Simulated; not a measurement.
# C₂H₇AlF₃N: inputs that go wrong

Aim: try 4 inputs for C₂H₇AlF₃N as typed, read how each ends, and find what has to change.

Program: an electronic-structure code, Gaussian basis. Level of theory: the settings change from run to run. These are calculated values, not measurements.

### 1 The molecule

The structure was relaxed beforehand with PBE0-D4 in a triple-zeta def2 set.

SMILES `C[NH+](C)[Al-]([F])([F])[F]`, 14 atoms, charge 0, spin multiplicity 1.

Atoms are counted from 1 here; the program's logs count them from 0.

Bond lengths: C1–N2 1.473 Å, C1–H8 1.093 Å, C1–H9 1.089 Å, C1–H10 1.090 Å, N2–C3 1.473 Å, N2–Al4 1.982 Å, N2–H11 1.017 Å, C3–H12 1.093 Å, C3–H13 1.089 Å, C3–H14 1.090 Å, Al4–F5 1.659 Å, Al4–F6 1.659 Å, Al4–F7 1.660 Å. Angles: N2–C1–H8 111.0°, N2–C1–H9 109.2°, N2–C1–H10 108.5°, H8–C1–H9 110.0°, H8–C1–H10 109.3°, H9–C1–H10 108.7°, C1–N2–C3 112.2°, C1–N2–Al4 110.9°, C1–N2–H11 108.2°, C3–N2–Al4 110.9°, C3–N2–H11 108.2°, Al4–N2–H11 106.2°, N2–C3–H12 111.0°, N2–C3–H13 109.2°, N2–C3–H14 108.5°, H12–C3–H13 110.0°, H12–C3–H14 109.3°, H13–C3–H14 108.7° and more.

### 2 Attempt 1

Contents of in.yaml:

```yaml
crystal:
  periodic: [false, false, false]
  atoms:
    - {symbol: C, position_ang: [-0.222681, 0.126718, 1.459480]}
    - {symbol: N, position_ang: [-0.173387, -0.406540, 0.087067]}
    - {symbol: C, position_ang: [1.182272, -0.840844, -0.292214]}
    - {symbol: Al, position_ang: [-0.881210, 0.914121, -1.209859]}
    - {symbol: F, position_ang: [-0.784101, 0.062038, -2.629881]}
    - {symbol: F, position_ang: [-2.406173, 1.174739, -0.611099]}
    - {symbol: F, position_ang: [0.206938, 2.152998, -1.018441]}
    - {symbol: H, position_ang: [0.150909, -0.606775, 2.178448]}
    - {symbol: H, position_ang: [-1.249903, 0.396139, 1.702057]}
    - {symbol: H, position_ang: [0.394855, 1.023704, 1.505092]}
    - {symbol: H, position_ang: [-0.791378, -1.212870, 0.036802]}
    - {symbol: H, position_ang: [1.567377, -1.582658, 0.411989]}
    - {symbol: H, position_ang: [1.155670, -1.260078, -1.297271]}
    - {symbol: H, position_ang: [1.837610, 0.030106, -0.293169]}
basis:
  gaussian: {orbitals: aug-pcseg-2}
total_charge: -1
magnetization: {spin_polarized: true, initial_magnetization: 1}
hamiltonian: {xc: {name: BLYP}}
accuracy: high
output: {forces: true}
```

Run with:

```console
$ dft run in.yaml --threads 4 --pin off --events-out ev --progress --plain --max-ram 11315MiB
```

Log:

```text
Functional definition: BLYP
  name "BLYP"
  cite "Becke, Phys. Rev. A 38, 3098 (1988) doi:10.1103/PhysRevA.38.3098"
  cite "Lee, Yang & Parr, Phys. Rev. B 37, 785 (1988) doi:10.1103/PhysRevB.37.785"
  parameter beta = 0.0042
  parameter a = 0.04918
  parameter b = 0.132
  parameter c = 0.2533
  parameter d = 0.349
  exchange = b88_x(beta = beta)
  correlation = lyp_c(a = a, b = b, c = c, d = d)
Error: with its integrals the run needs 11.15 GiB of memory, and 11.04 GiB are given
refused for memory
```

Wall time 0.15 s (4 threads of Arm Neoverse V2, shared host).

Diagnosis: Nothing was computed: the input was turned down at the start. The line that matters: «with its integrals the run needs 11.15 GiB of memory, and 11.04 GiB are given» The job doesn't fit into the memory allowed. It asks for 11.15 GiB, and 11.04 GiB are there. The input also asks for charge -1 and multiplicity 2, not those of the species named; set them back first.

### 3 Attempt 2

Contents of in.yaml:

```yaml
crystal:
  periodic: [false, false, false]
  atoms:
    - {symbol: C, position_ang: [-0.241152, 0.097870, 1.486260]}
    - {symbol: N, position_ang: [-0.152270, -0.391607, 0.074198]}
    - {symbol: C, position_ang: [1.226576, -0.818323, -0.328424]}
    - {symbol: Al, position_ang: [-0.873309, 0.929283, -1.155714]}
    - {symbol: F, position_ang: [-0.805240, 0.061843, -2.605977]}
    - {symbol: F, position_ang: [-2.446534, 1.177633, -0.632946]}
    - {symbol: F, position_ang: [0.190767, 2.123797, -1.033319]}
    - {symbol: H, position_ang: [0.137805, -0.636884, 2.168194]}
    - {symbol: H, position_ang: [-1.245806, 0.411879, 1.672891]}
    - {symbol: H, position_ang: [0.372332, 1.018059, 1.527229]}
    - {symbol: H, position_ang: [-0.779646, -1.208140, 0.024892]}
    - {symbol: H, position_ang: [1.582374, -1.577760, 0.401276]}
    - {symbol: H, position_ang: [1.207277, -1.303641, -1.293199]}
    - {symbol: H, position_ang: [1.910674, 0.033095, -0.345068]}
basis:
  gaussian: {orbitals: ANO-RCC-VTZP}
total_charge: 1
magnetization: {spin_polarized: true, initial_magnetization: 2}
hamiltonian: {xc: {name: HSE06}, dispersion: d3bjatm}
output: {forces: true}
```

Same command.

Log:

```text
Error: a molecule whose nuclei and cores have a total charge of 66 cannot have a net charge of 1 together with 2 unpaired electrons
```

It took 0.05 s on 4 threads of Arm Neoverse V2, shared host.

**Diagnosis.** The program refused the input. The number of unpaired electrons doesn't fit the electron count. Its coordinates are also moved off the relaxed structure (shortest distance 1.03 Å, against 1.02 Å), and have to be restored too. 

### 4 Attempt 3

Contents of in.yaml:

```yaml
crystal:
  periodic: [false, false, false]
  atoms:
    - {symbol: C, position_ang: [-0.222681, 0.126718, 1.459480]}
    - {symbol: N, position_ang: [-0.173387, -0.406540, 0.087067]}
    - {symbol: C, position_ang: [1.182272, -0.840844, -0.292214]}
    - {symbol: Al, position_ang: [-0.881210, 0.914121, -1.209859]}
    - {symbol: F, position_ang: [-0.784101, 0.062038, -2.629881]}
    - {symbol: F, position_ang: [-2.406173, 1.174739, -0.611099]}
    - {symbol: F, position_ang: [0.206938, 2.152998, -1.018441]}
    - {symbol: H, position_ang: [0.150909, -0.606775, 2.178448]}
    - {symbol: H, position_ang: [-1.249903, 0.396139, 1.702057]}
    - {symbol: H, position_ang: [0.394855, 1.023704, 1.505092]}
    - {symbol: H, position_ang: [-0.791378, -1.212870, 0.036802]}
    - {symbol: H, position_ang: [1.567377, -1.582658, 0.411989]}
    - {symbol: H, position_ang: [1.155670, -1.260078, -1.297271]}
    - {symbol: H, position_ang: [1.837610, 0.030106, -0.293169]}
basis:
  gaussian: {orbitals: def2-SVP, fitting: {mean_field: def2-universal-jkfit}}
magnetization: {spin_polarized: true, initial_magnetization: 3}
hamiltonian: {xc: {name: r2SCANh}, dispersion: d3bjatm}
```

The command is unchanged.

Log:

```text
Error: a molecule whose nuclei and cores have a total charge of 66 cannot have a net charge of 0 together with 3 unpaired electrons
```

It took 0.05 s on 4 threads of Arm Neoverse V2, shared host.

Diagnosis: Refused before any calculation. The number of unpaired electrons doesn't fit the electron count. Fix: make charge and initial_magnetization agree: an even electron count takes an even number of unpaired electrons.

### 5 Attempt 4

Contents of in.yaml:

```yaml
crystal:
  periodic: [false, false, false]
  atoms:
    - {symbol: C, position_ang: [-0.489899, 0.278779, 3.210856]}
    - {symbol: N, position_ang: [-0.381452, -0.894389, 0.191547]}
    - {symbol: C, position_ang: [2.600999, -1.849856, -0.642872]}
    - {symbol: Al, position_ang: [-1.938662, 2.011067, -2.661691]}
    - {symbol: F, position_ang: [-1.725022, 0.136483, -5.785739]}
    - {symbol: F, position_ang: [-5.293580, 2.584427, -1.344418]}
    - {symbol: F, position_ang: [0.455263, 4.736597, -2.240570]}
    - {symbol: H, position_ang: [0.331999, -1.334904, 4.792586]}
    - {symbol: H, position_ang: [-2.749787, 0.871506, 3.744526]}
    - {symbol: H, position_ang: [0.868682, 2.252148, 3.311203]}
    - {symbol: H, position_ang: [-1.741032, -2.668315, 0.080964]}
    - {symbol: H, position_ang: [3.448230, -3.481847, 0.906375]}
    - {symbol: H, position_ang: [2.542475, -2.772171, -2.853996]}
    - {symbol: H, position_ang: [4.042743, 0.066232, -0.644971]}
basis:
  gaussian: {orbitals: def2-TZVPP}
hamiltonian: {xc: {name: PBE0}}
accuracy: high
```

Launched as before.

Log:

```text
Functional definition: PBE0
  name "PBE0"
  cite "Adamo & Barone, J. Chem. Phys. 110, 6158 (1999) doi:10.1063/1.478522"
  cite "Perdew, Burke & Ernzerhof, Phys. Rev. Lett. 77, 3865 (1996) doi:10.1103/PhysRevLett.77.3865"
  parent pbe
  parameter a = 0.25
  parameter kappa = 0.804
  parameter beta = 0.06672455060314922
  exchange = (1 - a)*pbe_x(kappa = kappa, mu = beta*pi^2/3) + a*exact_x
  correlation = pbe_c(beta = beta)
4746 factors; integrals over basis functions are off by at most 5.1e-7 eV
mean field evaluation 1: about -18304.4761 eV, gradient 1.3e2 eV
mean field evaluation 2: about -16616.7119 eV, gradient 4.1e2 eV
mean field evaluation 4: about -17670.7067 eV, gradient 2.9e2 eV
mean field evaluation 8: about -18358.3276 eV, gradient 8.6e0 eV
mean field evaluation 16: about -18360.1595 eV, gradient 2.5e0 eV
mean field evaluation 32: about -18360.5068 eV, gradient 1.1e-2 eV
mean field evaluation 64: about -18360.5471 eV, gradient 8.3e-3 eV
Error: SIGTERM received: run cancelled behind 75 evaluations of the mean field
```

Run time: 91 s. Hardware: 4 threads of Arm Neoverse V2, shared host.

Diagnosis: Time ran out. The geometry is stretched to more than twice its size. The shortest distance is 2.24 Å (N2–H11), against 1.02 Å in the relaxed molecule. To mend it, use the relaxed coordinates.

### 6 How the tries ended

```
attempt               level    ended                                                            cause    time
      1    BLYP/aug-pcseg-2  refused                      the job doesn't fit into the memory allowed  0.15 s
      2  HSE06/ANO-RCC-VTZP  refused  the number of unpaired electrons doesn't fit the electron count  0.05 s
      3    r2SCANh/def2-SVP  refused  the number of unpaired electrons doesn't fit the electron count  0.05 s
      4     PBE0/def2-TZVPP  timeout            the geometry is stretched to more than twice its size    91 s
```

**Reading.** 3 refused, 1 timeout. A refusal costs next to no computing time.
